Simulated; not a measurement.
# C2H4SSi: one molecule under many settings

Aim: run C2H4SSi under a spread of inputs, and see what each costs and gives.

The runs use an electronic-structure code, Gaussian basis; the settings change from run to run.

## 1. The geometry

The geometry comes from an earlier relaxation with PBE0-D4 in a triple-zeta def2 set; it is a stationary point, not always the lowest conformer.

SMILES `S=C1C[SiH2]1`, 8 atoms, charge 0, spin multiplicity 1.

Atoms are counted from 1 here; the program's logs count them from 0.

Bond lengths: S1–C2 1.597 Å, C2–C3 1.492 Å, C2–Si4 1.848 Å, C3–Si4 1.876 Å, C3–H5 1.093 Å, C3–H6 1.088 Å, Si4–H7 1.479 Å, Si4–H8 1.478 Å. Angles: S1–C2–C3 136.9°, S1–C2–Si4 152.8°, C3–C2–Si4 67.4°, C2–C3–Si4 65.4°, C2–C3–H5 113.6°, C2–C3–H6 118.1°, Si4–C3–H5 110.5°, Si4–C3–H6 129.3°, H5–C3–H6 112.1°, C2–Si4–C3 47.2°, C2–Si4–H7 121.6°, C2–Si4–H8 118.6°, C3–Si4–H7 115.9°, C3–Si4–H8 121.8°, H7–Si4–H8 115.0°.

## 2. B2GP-PLYP/pcseg-2

Options: density fitting with def2-universal-jkfit, finite nuclei, a point charge of -1.00 e beside it.

in.yaml reads:

```yaml
crystal:
  periodic: [false, false, false]
  atoms:
    - {symbol: S, position_ang: [-1.808261, 1.210384, 1.386895]}
    - {symbol: C, position_ang: [-0.752554, 0.497822, 0.423027]}
    - {symbol: C, position_ang: [0.721596, 0.543562, 0.197937]}
    - {symbol: Si, position_ang: [-0.140388, -0.934557, -0.570513]}
    - {symbol: H, position_ang: [1.024551, 1.254117, -0.575560]}
    - {symbol: H, position_ang: [1.372073, 0.585126, 1.068968]}
    - {symbol: H, position_ang: [-0.216790, -0.942751, -2.047135]}
    - {symbol: H, position_ang: [-0.108127, -2.270804, 0.060580]}
basis:
  gaussian: {orbitals: pcseg-2, fitting: {mean_field: def2-universal-jkfit}, nuclear_model: gaussian, point_charges: [{charge: -1.00, position_ang: [5.666, 0.934, -0.549]}]}
hamiltonian: {xc: {name: B2GP-PLYP}}
output: {forces: true}
```

On the command line:

```console
> dft run in.yaml --threads 2 --pin off --events-out ev --progress --plain --max-ram 4352MiB
```

The log of the run (excerpt; [...] marks lines left out):

```text
Functional definition: B2GP-PLYP
  name "B2GP-PLYP"
  cite "Karton, Tarnopolsky, Lamère, Schatz & Martin, J. Phys. Chem. A 112, 12868 (2008) doi:10.1021/jp801805p"
  cite "Becke, Phys. Rev. A 38, 3098 (1988) doi:10.1103/PhysRevA.38.3098"
  cite "Lee, Yang & Parr, Phys. Rev. B 37, 785 (1988) doi:10.1103/PhysRevB.37.785"
[...]
478 factors; integrals over basis functions are off by at most 1.2e0 eV
[...]
mean field -20832.98968508 eV, -765.5982498190 hartree, gradient 3.5e-6 eV, S^2 0.000000; 0 other end points of the search recorded, 0 dependent functions left out
12 core orbitals not correlated: weight in the atoms' cores, before any rotation towards them, 1.000 or more for the frozen orbitals, at most 0.000 for the correlated occupied ones
reference -20832.98981991 eV, -765.5982547741 hartree; 11, 11 occupied and 161, 161 virtual orbitals, 478 factors
second order -18.96331568 eV of doubles, -0.00000000 eV of singles
[...]
Total energy: -20839.81661356 eV, -765.8491348131 hartree
Atom 0 at    -1.808261     1.210384     1.386895 Å, force    -0.300599     0.185963     0.272915 eV/Å
Atom 1 at    -0.752554     0.497822     0.423027 Å, force     0.146219    -0.135537    -0.235449 eV/Å
Atom 2 at     0.721596     0.543562     0.197937 Å, force     0.020989     0.066583     0.046306 eV/Å
Atom 3 at    -0.140388    -0.934557    -0.570513 Å, force     0.338792    -0.047960    -0.099441 eV/Å
Atom 4 at     1.024551     1.254117    -0.575560 Å, force     0.030754    -0.164473     0.123994 eV/Å
Atom 5 at     1.372073     0.585126     1.068968 Å, force    -0.052799    -0.021801    -0.220735 eV/Å
Atom 6 at    -0.216790    -0.942751    -2.047135 Å, force    -0.050307    -0.033670     0.222937 eV/Å
Atom 7 at    -0.108127    -2.270804     0.060580 Å, force    -0.063934     0.163641    -0.110507 eV/Å
Dipole moment:     0.622762    -0.249571    -0.356448 e Å
```

Run time: 8 s. Hardware: 2 threads of Arm Neoverse V2, shared host.

Largest force 0.447 eV/Å, dipole 3.65 D.

## 3. CAM-B3LYP/def2-mTZVPP

Options: coordinates scaled by 0.92, density fitting with cc-pVTZ-jkfit, a point charge of -1.00 e beside it, D4 dispersion.

in.yaml reads:

```yaml
crystal:
  periodic: [false, false, false]
  atoms:
    - {symbol: S, position_ang: [-1.663600, 1.113554, 1.275943]}
    - {symbol: C, position_ang: [-0.692349, 0.457996, 0.389185]}
    - {symbol: C, position_ang: [0.663868, 0.500077, 0.182102]}
    - {symbol: Si, position_ang: [-0.129157, -0.859792, -0.524872]}
    - {symbol: H, position_ang: [0.942587, 1.153788, -0.529515]}
    - {symbol: H, position_ang: [1.262307, 0.538316, 0.983451]}
    - {symbol: H, position_ang: [-0.199447, -0.867331, -1.883364]}
    - {symbol: H, position_ang: [-0.099477, -2.089140, 0.055733]}
basis:
  gaussian: {orbitals: def2-mTZVPP, fitting: {mean_field: cc-pVTZ-jkfit}, point_charges: [{charge: -1.00, position_ang: [5.831, -0.517, -0.953]}]}
hamiltonian: {xc: {name: CAM-B3LYP}, dispersion: d4}
output: {forces: true}
```

The command is unchanged.

The log of the run (excerpt; [...] marks lines left out):

```text
Functional definition: CAM-B3LYP
  name "CAM-B3LYP"
  cite "Yanai, Tew & Handy, Chem. Phys. Lett. 393, 51 (2004) doi:10.1016/j.cplett.2004.06.011"
  cite "Iikura, Tsuneda, Yanai & Hirao, J. Chem. Phys. 115, 3540 (2001) doi:10.1063/1.1383587"
  cite "Becke, Phys. Rev. A 38, 3098 (1988) doi:10.1103/PhysRevA.38.3098"
  cite "Lee, Yang & Parr, Phys. Rev. B 37, 785 (1988) doi:10.1103/PhysRevB.37.785"
  cite "Vosko, Wilk & Nusair, Can. J. Phys. 58, 1200 (1980) doi:10.1139/p80-159"
[...]
  # Exact exchange under (alpha + beta erf(omega r))/r, Becke's under what is left of 1/r.
[...]
520 factors; integrals over basis functions are off by at most 2.3e-1 eV
520 factors; integrals over basis functions are off by at most 6.6e-6 eV
[...]
mean field -20848.14006896 eV, -766.1550161573 hartree, gradient 9.0e-5 eV, S^2 0.000000; 0 other end points of the search recorded, 0 dependent functions left out
[...]
reference -20848.14018887 eV, -766.1550205641 hartree; 23, 23 occupied and 89, 89 virtual orbitals, 520 factors
Total energy: -20848.30967077 eV, -766.1612489089 hartree
Atom 0 at    -1.663600     1.113554     1.275943 Å, force    -6.090967     4.066144     5.469241 eV/Å
Atom 1 at    -0.692349     0.457996     0.389185 Å, force     0.134520    -1.167086    -2.520293 eV/Å
Atom 2 at     0.663868     0.500077     0.182102 Å, force     2.318899    -0.009478     0.183322 eV/Å
Atom 3 at    -0.129157    -0.859792    -0.524872 Å, force     0.236120    -2.973639    -1.931221 eV/Å
Atom 4 at     0.942587     1.153788    -0.529515 Å, force     1.256039     2.386194    -2.620508 eV/Å
Atom 5 at     1.262307     0.538316     0.983451 Å, force     2.419754     0.219728     2.969325 eV/Å
Atom 6 at    -0.199447    -0.867331    -1.883364 Å, force    -0.205537    -0.039810    -2.721320 eV/Å
Atom 7 at    -0.099477    -2.089140     0.055733 Å, force    -0.010595    -2.484604     1.169128 eV/Å
Dipole moment:     0.582690    -0.276081    -0.357981 e Å
```

It took 1.6 s on 2 threads of Arm Neoverse V2, shared host.

Largest force 9.140 eV/Å, dipole 3.54 D.

## 4. B3LYP/def2-SVPD

Options: atoms shaken by 0.15 Å.

in.yaml reads:

```yaml
crystal:
  periodic: [false, false, false]
  atoms:
    - {symbol: S, position_ang: [-1.825446, 0.954993, 1.170904]}
    - {symbol: C, position_ang: [-0.856720, 0.431518, 0.597084]}
    - {symbol: C, position_ang: [0.744807, 0.426575, 0.199293]}
    - {symbol: Si, position_ang: [-0.126702, -0.871911, -0.664478]}
    - {symbol: H, position_ang: [1.077633, 1.008074, -0.604157]}
    - {symbol: H, position_ang: [1.263441, 0.651477, 0.973948]}
    - {symbol: H, position_ang: [0.076028, -0.933446, -2.094115]}
    - {symbol: H, position_ang: [-0.114392, -1.911002, 0.038355]}
basis:
  gaussian: {orbitals: def2-SVPD}
hamiltonian: {xc: {name: B3LYP}}
```

Same command.

The log of the run (excerpt; [...] marks lines left out):

```text
Functional definition: B3LYP
  name "B3LYP"
  cite "Stephens, Devlin, Chabalowski & Frisch, J. Phys. Chem. 98, 11623 (1994) doi:10.1021/j100096a001"
  cite "Becke, Phys. Rev. A 38, 3098 (1988) doi:10.1103/PhysRevA.38.3098"
  cite "Lee, Yang & Parr, Phys. Rev. B 37, 785 (1988) doi:10.1103/PhysRevB.37.785"
  cite "Vosko, Wilk & Nusair, Can. J. Phys. 58, 1200 (1980) doi:10.1139/p80-159"
[...]
1106 factors; their error is unknown
[...]
mean field -20835.78928476 eV, -765.7011332097 hartree, gradient 3.5e-5 eV, S^2 0.000000; 0 other end points of the search recorded, 0 dependent functions left out
reference -20835.78954916 eV, -765.7011429263 hartree; 23, 23 occupied and 100, 100 virtual orbitals, 1106 factors
Total energy: -20835.78954916 eV, -765.7011429263 hartree
```

Run time: 1.8 s. Hardware: 2 threads of Arm Neoverse V2, shared host.

## 5. r2SCAN0/def2-SVP

in.yaml reads:

```yaml
crystal:
  periodic: [false, false, false]
  atoms:
    - {symbol: S, position_ang: [-1.808261, 1.210384, 1.386895]}
    - {symbol: C, position_ang: [-0.752554, 0.497822, 0.423027]}
    - {symbol: C, position_ang: [0.721596, 0.543562, 0.197937]}
    - {symbol: Si, position_ang: [-0.140388, -0.934557, -0.570513]}
    - {symbol: H, position_ang: [1.024551, 1.254117, -0.575560]}
    - {symbol: H, position_ang: [1.372073, 0.585126, 1.068968]}
    - {symbol: H, position_ang: [-0.216790, -0.942751, -2.047135]}
    - {symbol: H, position_ang: [-0.108127, -2.270804, 0.060580]}
basis:
  gaussian: {orbitals: def2-SVP}
hamiltonian: {xc: {name: r2SCAN0}}
output: {forces: true}
```

Launched as before.

The log of the run (excerpt; [...] marks lines left out):

```text
Functional definition: r2SCAN0
  name "r2SCAN0"
  cite "Bursch, Neugebauer, Ehlert & Grimme, J. Chem. Phys. 156, 134105 (2022) doi:10.1063/5.0086040"
  cite "Furness, Kaplan, Ning, Perdew & Sun, J. Phys. Chem. Lett. 11, 8208 (2020) doi:10.1021/acs.jpclett.0c02405"
  cite "Furness, Kaplan, Ning, Perdew & Sun, J. Phys. Chem. Lett. 11, 9248 (2020) doi:10.1021/acs.jpclett.0c03077"
  parent r2scan
[...]
825 factors; integrals over basis functions are off by at most 1.3e-3 eV
[...]
mean field -20839.14056039 eV, -765.8242903176 hartree, gradient 7.4e-5 eV, S^2 0.000000; 0 other end points of the search recorded, 0 dependent functions left out
[...]
reference -20839.14056718 eV, -765.8242905672 hartree; 23, 23 occupied and 61, 61 virtual orbitals, 825 factors
Total energy: -20839.14056718 eV, -765.8242905672 hartree
Atom 0 at    -1.808261     1.210384     1.386895 Å, force    -0.151993     0.103203     0.127509 eV/Å
Atom 1 at    -0.752554     0.497822     0.423027 Å, force     0.168613     0.025155    -0.050596 eV/Å
Atom 2 at     0.721596     0.543562     0.197937 Å, force    -0.221231    -0.073243    -0.019296 eV/Å
Atom 3 at    -0.140388    -0.934557    -0.570513 Å, force    -0.010121    -0.209832    -0.123352 eV/Å
Atom 4 at     1.024551     1.254117    -0.575560 Å, force     0.052234     0.133869    -0.117111 eV/Å
Atom 5 at     1.372073     0.585126     1.068968 Å, force     0.149575     0.012125     0.179285 eV/Å
Atom 6 at    -0.216790    -0.942751    -2.047135 Å, force     0.007807     0.006405    -0.001461 eV/Å
Atom 7 at    -0.108127    -2.270804     0.060580 Å, force     0.005117     0.002318     0.005022 eV/Å
Dipole moment:     0.386662    -0.246495    -0.287108 e Å
```

It took 2.5 s on 2 threads of Arm Neoverse V2, shared host.

Largest force 0.244 eV/Å, dipole 2.60 D.

## 6. PBE/def2-SVP

Edit in.yaml of step 5 so:

```diff
@@ -13,3 +13,3 @@
   gaussian: {orbitals: def2-SVP}
-hamiltonian: {xc: {name: r2SCAN0}}
+hamiltonian: {xc: {name: PBE}}
 output: {forces: true}
```

Launched as before.

The log of the run (excerpt; [...] marks lines left out):

```text
Functional definition: PBE
  name "PBE"
  cite "Perdew, Burke & Ernzerhof, Phys. Rev. Lett. 77, 3865 (1996) doi:10.1103/PhysRevLett.77.3865"
  parent pbe
[...]
949 factors; their error is unknown
[...]
mean field -20830.86965782 eV, -765.5203402544 hartree, gradient 1.6e-5 eV, S^2 0.000000; 1 other end points of the search recorded, 0 dependent functions left out
[...]
reference -20830.86968803 eV, -765.5203413646 hartree; 23, 23 occupied and 61, 61 virtual orbitals, 949 factors
Total energy: -20830.86968803 eV, -765.5203413646 hartree
Atom 0 at    -1.808261     1.210384     1.386895 Å, force    -0.725121     0.441558     0.621427 eV/Å
Atom 1 at    -0.752554     0.497822     0.423027 Å, force     0.305647     0.013856    -0.233903 eV/Å
Atom 2 at     0.721596     0.543562     0.197937 Å, force    -0.171425    -0.051739     0.033002 eV/Å
Atom 3 at    -0.140388    -0.934557    -0.570513 Å, force    -0.096966    -0.493617    -0.301568 eV/Å
Atom 4 at     1.024551     1.254117    -0.575560 Å, force     0.208081     0.372775    -0.412275 eV/Å
Atom 5 at     1.372073     0.585126     1.068968 Å, force     0.427713     0.037663     0.499747 eV/Å
Atom 6 at    -0.216790    -0.942751    -2.047135 Å, force     0.020806    -0.010995    -0.346776 eV/Å
Atom 7 at    -0.108127    -2.270804     0.060580 Å, force     0.031265    -0.309502     0.140345 eV/Å
Dipole moment:     0.353239    -0.184611    -0.236022 e Å
```

Run time: 1.1 s. Hardware: 2 threads of Arm Neoverse V2, shared host.

Largest force 1.052 eV/Å, dipole 2.22 D.

(Continued in part 2 of 2.)
